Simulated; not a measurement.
# Nb2O5: field gradients as cell or settings change, part 2 of 4

Aim: follow the field gradients at the nuclei of Nb2O5 through further changes. The cell is a COD entry. Planned: ions relaxed at fixed cell; a check of preconditioner with chi_scale; functional r2SCAN at the relaxed positions; a check of xc_grid with lower_state_search.

DFT, PBE, plane-wave PAW, default files, scalar-relativistic, frozen cores, as far as a step names no other. The steps go on from the part before.

## 3. Trying other settings (scf.mixing.preconditioner = none, scf.initial_density.chi_scale = 0.0)

Contents of input.yaml:

```yaml
crystal:
  lattice:
    - [6.365, -2.44, 0.0]
    - [6.365, 2.44, 0.0]
    - [-1.44372, 0.0, 5.36929]
  atoms:
    - { symbol: Nb, position: [0.378, 0.902, 0.749] }
    - { symbol: Nb, position: [0.098, 0.622, 0.751] }
    - { symbol: Nb, position: [0.622, 0.098, 0.251] }
    - { symbol: Nb, position: [0.902, 0.378, 0.249] }
    - { symbol: O, position: [0.443, 0.335, 0.531] }
    - { symbol: O, position: [0.665, 0.557, 0.969] }
    - { symbol: O, position: [0.557, 0.665, 0.469] }
    - { symbol: O, position: [0.335, 0.443, 0.031] }
    - { symbol: O, position: [0.721, 0.869, 0.875] }
    - { symbol: O, position: [0.131, 0.279, 0.625] }
    - { symbol: O, position: [0.279, 0.131, 0.125] }
    - { symbol: O, position: [0.869, 0.721, 0.375] }
    - { symbol: O, position: [0.099, 0.901, 0.75] }
    - { symbol: O, position: [0.901, 0.099, 0.25] }
kpoints:
  mp_grid: { grid: [5, 5, 5] }
scf:
  occupations: { method: fermi_dirac, width: 0.02 }
  mixing: { preconditioner: none }
  initial_density: { chi_scale: 0.0 }
hamiltonian:
  xc: pbe
  pseudopotentials: { kind: paw, frozen_core: stored }
output:
  forces: true
  stress: true
  populations: true
  efg: { quadrupole_moments_barn: { Nb: -0.32, O: -0.02558 } }
```

Launch:

```
> dft run input.yaml --threads 4 --pin off --max-ram 8192MiB --backend cpu --events-out ev --progress --plain --runs-dir out
```

Output:

```text
Warning: RAYON_NUM_THREADS=4 ignored (pool sized by the plan → 4); use --threads N
Nb: output.efg is read without spin–orbit coupling, which moves field gradients at and beside such atoms by some per cent and up to a factor of two; PAW files take it under magnetization.noncollinear and magnetization.spin_orbit
Engine: dft, x86_64-unknown-linux-gnu
Pseudopotentials: kind: paw
Pseudopotential: Nb, paw, valence charge 13, recommended cutoff 420 eV (normal), Nb.paw
Pseudopotential: O, paw, valence charge 6, recommended cutoff 420 eV (normal), O.paw
Functional definition: PBE
  parameter kappa = 0.804
  parameter beta = 0.06672455060314922
  exchange = pbe_x(kappa = kappa, mu = beta*pi^2/3)
  correlation = pbe_c(beta = beta)
Crystal: 14 atoms, lattice volume = 166.777 Å³
Basis set: ecut = 420 eV, 3265 PW (Γ), exchange–correlation on 96×96×80 points (8 copies of the dense FFT grid, shifted against one another)
Bands: 70, of which v1, the nominal top of the filled ones, is band 56 counted from 1 (55 counted from 0)
Symmetry: 4 space group operations
Space group: C2/c (ITA 15), of the structure as read, at distance tolerance 5.5e-5 Å
k-points: 39 of 125
Non-local potential: Nb, projectors of the file, l = 0: 3, l = 1: 2, l = 2: 2, l = 3: 1
Non-local potential: O, projectors of the file, l = 0: 2, l = 1: 2, l = 2: 1
PAW form: soft (Blöchl's): semilocal exchange-correlation on the pseudo side does not see the compensation charge
PAW one-centre angular grid: Nb, 590 points (default); XC on 64 Gauss nodes
PAW one-centre angular grid: O, 110 points (default); XC on 64 Gauss nodes
Initial density: superposition of atomic densities (chi_scale 0, normalization cell)
Initial wavefunctions: pseudopotential atomic-orbital guess
Functional: x = pbe(κ = 0.804, μ = 0.2195149727645171), c = pbe(β = 0.06672455060314922)
SCF iter   1: F=—  HF=-23926.431149 eV  |F-HF|=—  |Δ(HF+E_count)|=         —  Δρ=2.45e-1  dr2=1.11e2  ethr=3.10e-3  ⟨swp⟩=6.0  Hψ=9273  notcnv=0  defer=18
SCF iter   2: F=—  HF=-23920.044793 eV  |F-HF|=—  |Δ(HF+E_count)|=    6.39e0  Δρ=3.14e-1  dr2=1.78e2  ethr=3.10e-3  ⟨swp⟩=4.6  Hψ=7615  notcnv=0  defer=329
SCF iter   3: F=—  HF=-23896.563971 eV  |F-HF|=—  |Δ(HF+E_count)|=    2.35e1  Δρ=5.58e-2  dr2=4.14e0  ethr=3.10e-3  ⟨swp⟩=3.9  Hψ=6949  notcnv=0  defer=291
SCF iter   4: F=—  HF=-23896.104854 eV  |F-HF|=—  |Δ(HF+E_count)|=   4.59e-1  Δρ=3.76e-2  dr2=2.05e0  ethr=3.10e-3  ⟨swp⟩=2.0  Hψ=3407  notcnv=0  defer=297
SCF iter   5: F=—  HF=-23897.068391 eV  |F-HF|=—  |Δ(HF+E_count)|=   9.64e-1  Δρ=5.03e-2  dr2=6.21e0  ethr=1.83e-3  ⟨swp⟩=3.4  Hψ=5154  notcnv=0  defer=297  recentre
SCF iter   6: F=—  HF=-23895.761791 eV  |F-HF|=—  |Δ(HF+E_count)|=    1.31e0  Δρ=1.45e-2  dr2=2.70e-1  ethr=1.83e-3  ⟨swp⟩=3.9  Hψ=5640  notcnv=0  defer=293
SCF iter   7: F=—  HF=-23895.819409 eV  |F-HF|=—  |Δ(HF+E_count)|=   5.76e-2  Δρ=1.41e-2  dr2=4.84e-1  ethr=2.41e-4  ⟨swp⟩=2.8  Hψ=3941  notcnv=0  defer=293
SCF iter   8: F=—  HF=-23895.749381 eV  |F-HF|=—  |Δ(HF+E_count)|=   7.00e-2  Δρ=6.81e-3  dr2=1.21e-1  ethr=2.41e-4  ⟨swp⟩=2.0  Hψ=3739  notcnv=0  defer=293
SCF iter   9: F=—  HF=-23895.725921 eV  |F-HF|=—  |Δ(HF+E_count)|=   2.35e-2  Δρ=2.25e-3  dr2=1.30e-2  ethr=1.08e-4  ⟨swp⟩=2.0  Hψ=3733  notcnv=0  defer=293
SCF iter  10: F=—  HF=-23895.723097 eV  |F-HF|=—  |Δ(HF+E_count)|=   2.82e-3  Δρ=1.55e-4  dr2=6.54e-5  ethr=1.16e-5  ⟨swp⟩=2.1  Hψ=4035  notcnv=0  defer=293
SCF iter  11: F=—  HF=-23895.723201 eV  |F-HF|=—  |Δ(HF+E_count)|=   1.04e-4  Δρ=2.72e-5  dr2=9.83e-7  ethr=5.84e-8  ⟨swp⟩=2.5  Hψ=4509  notcnv=0  defer=292
SCF iter  12: F=—  HF=-23895.723201 eV  |F-HF|=—  |Δ(HF+E_count)|=   2.76e-7  Δρ=9.13e-6  dr2=1.08e-7  ethr=8.77e-10  ⟨swp⟩=2.0  Hψ=4455  notcnv=0  defer=292
SCF iter  13: F=-23895.723201 eV  HF=-23895.723201 eV  |F-HF|=2.80e-8  |Δ(HF+E_count)|=   3.54e-9  Δρ=4.69e-6  dr2=3.22e-8  ethr=8.93e-11  ⟨swp⟩=11.6  Hψ=12065  notcnv=0
SCF 1 converged in 13 iterations: F = -23895.723201 eV  dr2 = 3.22e-8
SCF converged after 13 iterations
Free energy (F): -23895.723201 eV
Harris-Foulkes:  -23895.723201 eV  (|F-HF|=2.80e-8)
Internal energy: -23895.723201 eV  (E = F + TS)
E sigma→0 (E₀):  -23895.723201 eV
Fermi energy:    9.808757 eV
--- Per-component energies (eV) ---
  E_band       = -704.434330
  E_kinetic    = 3328.641272
  E_local      = -7473.785316  (includes V_loc(G=0)·N_el)
  E_nonlocal   = 938.035840
  E_hartree    = 2537.357111
  E_xc         = -1440.046399
  E_vxc        = -1792.665317  (∫ρ·V_xc dr)
  E_paw        = -13867.869076  (= ΣΔE_a)
  E_vpaw       = -779.402655  (= ΣTr[D̂ρ^β])
  E_aug_tail   = 0.024661  (compensation charges beyond the density's cutoff)
  E_ewald      = -7918.081294
  E_smearing   = -0.000000  (= −TS)
  E_closure    = 0.000000  (closes the sum)
  Σ components = -23895.723201   (vs F -23895.723201, Δ=0.00e0)
--- Forces (eV/Å), atoms counted from 1 ---
  atom   1  Nb     0.06046908    -0.33539264    -0.18884175
  atom   2  Nb    -0.06046908    -0.33539264     0.18884175
  atom   3  Nb    -0.06046908     0.33539264     0.18884175
  atom   4  Nb     0.06046908     0.33539264    -0.18884175
  atom   5  O      0.18190616    -0.19465804    -0.14208687
  atom   6  O     -0.18190616    -0.19465804     0.14208687
  atom   7  O     -0.18190616     0.19465804     0.14208687
  atom   8  O      0.18190616     0.19465804    -0.14208687
  atom   9  O      0.02784186    -0.02756466    -0.10771527
  atom  10  O     -0.02784186    -0.02756466     0.10771527
  atom  11  O     -0.02784186     0.02756466     0.10771527
  atom  12  O      0.02784186     0.02756466    -0.10771527
  atom  13  O      0.00000000     0.11262056     0.00000000
  atom  14  O      0.00000000    -0.11262056     0.00000000
  max |Σ_I F_I| component: 8.33e-17 eV/Å
--- Stress (GPa, compression-positive) ---
        7.669728       0.000000       0.253241
        0.000000       5.238932       0.000000
        0.253241       0.000000       4.021074
  P = ⅓ Tr σ = 5.6432 GPa (56.432 kbar)
--- PAW observables at the nuclei: V_zz in 10²¹ V/m², potentials from the cell's mean, atoms counted from 1 ---
  atom   1  Nb V_zz =    +6.492473   η = 0.4910   by run symmetry: allowed   C_q = -50.2359 MHz
            electrostatic potential = -6134.140986 V   contact ρ = none
  atom   2  Nb V_zz =    +6.492473   η = 0.4910   by run symmetry: allowed   C_q = -50.2359 MHz
            electrostatic potential = -6134.140986 V   contact ρ = none
  atom   3  Nb V_zz =    +6.492473   η = 0.4910   by run symmetry: allowed   C_q = -50.2359 MHz
            electrostatic potential = -6134.140986 V   contact ρ = none
  atom   4  Nb V_zz =    +6.492473   η = 0.4910   by run symmetry: allowed   C_q = -50.2359 MHz
            electrostatic potential = -6134.140986 V   contact ρ = none
  atom   5  O  V_zz =    +1.132720   η = 0.8806   by run symmetry: allowed   C_q = -0.7006 MHz
            electrostatic potential = -625.323541 V   contact ρ = none
  atom   6  O  V_zz =    +1.132720   η = 0.8806   by run symmetry: allowed   C_q = -0.7006 MHz
            electrostatic potential = -625.323541 V   contact ρ = none
  atom   7  O  V_zz =    +1.132720   η = 0.8806   by run symmetry: allowed   C_q = -0.7006 MHz
            electrostatic potential = -625.323541 V   contact ρ = none
  atom   8  O  V_zz =    +1.132720   η = 0.8806   by run symmetry: allowed   C_q = -0.7006 MHz
            electrostatic potential = -625.323541 V   contact ρ = none
  atom   9  O  V_zz =    -3.487011   η = 0.2557   by run symmetry: allowed   C_q = +2.1568 MHz
            electrostatic potential = -625.151352 V   contact ρ = none
  atom  10  O  V_zz =    -3.487011   η = 0.2557   by run symmetry: allowed   C_q = +2.1568 MHz
            electrostatic potential = -625.151352 V   contact ρ = none
  atom  11  O  V_zz =    -3.487011   η = 0.2557   by run symmetry: allowed   C_q = +2.1568 MHz
            electrostatic potential = -625.151352 V   contact ρ = none
  atom  12  O  V_zz =    -3.487011   η = 0.2557   by run symmetry: allowed   C_q = +2.1568 MHz
            electrostatic potential = -625.151352 V   contact ρ = none
  atom  13  O  V_zz =    -2.105898   η = 0.9205   by run symmetry: allowed   C_q = +1.3025 MHz
            electrostatic potential = -625.107012 V   contact ρ = none
  atom  14  O  V_zz =    -2.105898   η = 0.9205   by run symmetry: allowed   C_q = +1.3025 MHz
            electrostatic potential = -625.107012 V   contact ρ = none
--- Band table (eV; the first three rows and the last of 39) ---
  k-point 0: bands = ["-46.0577", "-46.0387", "-46.0379", "-46.0344", "-22.4472", "-22.4363", "-22.4312", "-22.3990", "-22.3441", "-22.2712", "-22.1932", "-22.1461", "-22.1369", "-22.1341", "-22.1247", "-22.0964", "-9.1128", "-8.4189", "-8.3350", "-8.1777", "-7.8465", "-7.7244", "-7.4000", "-7.2207", "-7.1290", "-7.1110", "3.2700", "3.3634", "3.7439", "3.7698", "4.0233", "4.0459", "4.0585", "4.3868", "4.4845", "5.0661", "5.1218", "5.3321", "5.3447", "6.1032", "6.1313", "6.2859", "6.7159", "6.7251", "6.9135", "6.9166", "6.9653", "7.1086", "7.3286", "7.3384", "7.5221", "7.8006", "7.8164", "7.9178", "8.0729", "8.4602", "11.7358", "11.7963", "12.1509", "12.2203", "12.3901", "12.4766", "12.7995", "13.0308", "13.2305", "13.3050", "13.9568", "14.3321", "15.0829", "15.5324"]
  k-point 1: bands = ["-46.0561", "-46.0406", "-46.0380", "-46.0340", "-22.4333", "-22.4284", "-22.4158", "-22.3832", "-22.3405", "-22.2811", "-22.2062", "-22.1725", "-22.1453", "-22.1434", "-22.1202", "-22.0956", "-9.0024", "-8.3852", "-8.2456", "-8.1229", "-7.8234", "-7.7267", "-7.4850", "-7.3140", "-7.2385", "-7.1990", "3.4084", "3.4157", "3.7164", "3.7722", "3.9917", "4.2171", "4.2971", "4.6365", "4.6487", "4.9893", "5.0167", "5.4191", "5.4748", "5.6600", "5.7649", "6.2824", "6.5248", "6.6723", "6.8102", "7.0021", "7.0496", "7.0556", "7.2057", "7.3244", "7.4044", "7.7565", "7.8126", "7.9609", "8.0480", "8.4264", "11.7888", "11.9558", "12.0803", "12.1982", "12.3762", "12.6478", "12.7705", "13.1345", "13.4006", "13.4275", "13.8926", "14.1591", "15.2235", "15.7198"]
  k-point 2: bands = ["-46.0517", "-46.0459", "-46.0364", "-46.0347", "-22.4127", "-22.4119", "-22.3747", "-22.3466", "-22.3397", "-22.3049", "-22.2308", "-22.2178", "-22.1641", "-22.1617", "-22.1094", "-22.0995", "-8.7213", "-8.4389", "-8.0449", "-8.0095", "-7.7401", "-7.6484", "-7.6107", "-7.5194", "-7.4981", "-7.4181", "3.5843", "3.6355", "3.7122", "3.7591", "4.2697", "4.4565", "4.5024", "4.7390", "4.7860", "5.0905", "5.1286", "5.2187", "5.4891", "5.5029", "5.7868", "6.0862", "6.1357", "6.3507", "6.4966", "6.5907", "6.8913", "6.9784", "7.1012", "7.2614", "7.5883", "7.8405", "7.8771", "7.9186", "8.1118", "8.2973", "11.8624", "11.9596", "12.1619", "12.2225", "12.5825", "12.6980", "13.0286", "13.3392", "13.5305", "13.5924", "13.6641", "13.8474", "15.3653", "15.5610"]
  k-point 38: bands = ["-46.0473", "-46.0446", "-46.0400", "-46.0367", "-22.4152", "-22.3970", "-22.3891", "-22.3662", "-22.2962", "-22.2804", "-22.2216", "-22.2002", "-22.1804", "-22.1678", "-22.1418", "-22.1246", "-8.5462", "-8.3660", "-8.2345", "-8.1605", "-7.8054", "-7.7481", "-7.6029", "-7.4908", "-7.3728", "-7.2677", "3.4050", "3.4487", "3.5692", "3.7450", "4.2292", "4.3695", "4.5023", "4.6905", "4.8404", "5.0350", "5.1024", "5.3059", "5.4326", "5.7097", "6.0498", "6.1978", "6.4276", "6.6352", "6.6874", "6.8276", "6.8521", "6.9742", "7.1089", "7.2557", "7.3787", "7.6393", "7.8875", "7.9795", "8.0427", "8.1388", "11.2609", "11.3949", "12.2233", "12.4910", "12.6113", "12.8405", "13.1237", "13.2033", "13.3931", "13.7297", "13.9873", "14.0229", "14.8684", "15.1127"]
--- Löwdin populations: 14 sites ---
  site symbol       q [e]
     0     Nb     11.4439
     1     Nb     11.4439
     2     Nb     11.4439
     3     Nb     11.4439
     4      O      6.5013
     5      O      6.5013
     6      O      6.5013
     7      O      6.5013
     8      O      6.6477
     9      O      6.6477
    10      O      6.6477
    11      O      6.6477
    12      O      6.5360
    13      O      6.5360
  spilling = 0.004969 (of n_electrons = 112.000000)
```

It took 18 s on 4 threads of Intel Xeon Platinum 8488C (Sapphire Rapids), shared host; peak memory 0.8 GiB.

The run ends with gap on the mesh 2.68 eV, largest force 0.390 eV/Å, pressure 5.6 GPa.

Against step 1 (V_zz in 10²¹ V/m²):

| site | atoms | V_zz, PBE, rigid cores | V_zz, new settings | η, PBE, rigid cores | η, new settings |
| --- | --- | --- | --- | --- | --- |
| Nb | 1, 2, 3, … | 6.49 | 6.49 | 0.49 | 0.49 |
| O5 | 5, 6, 7, … | 1.13 | 1.13 | 0.88 | 0.88 |
| O9 | 9, 10, 11, … | -3.49 | -3.49 | 0.26 | 0.26 |
| O13 | 13, 14 | -2.11 | -2.11 | 0.92 | 0.92 |

The sizes of the gradients above 0.15 moved by less than 0.1 % at any site. The free energy stayed within 0.1 meV/atom.

(Continued in part 3 of 4.)
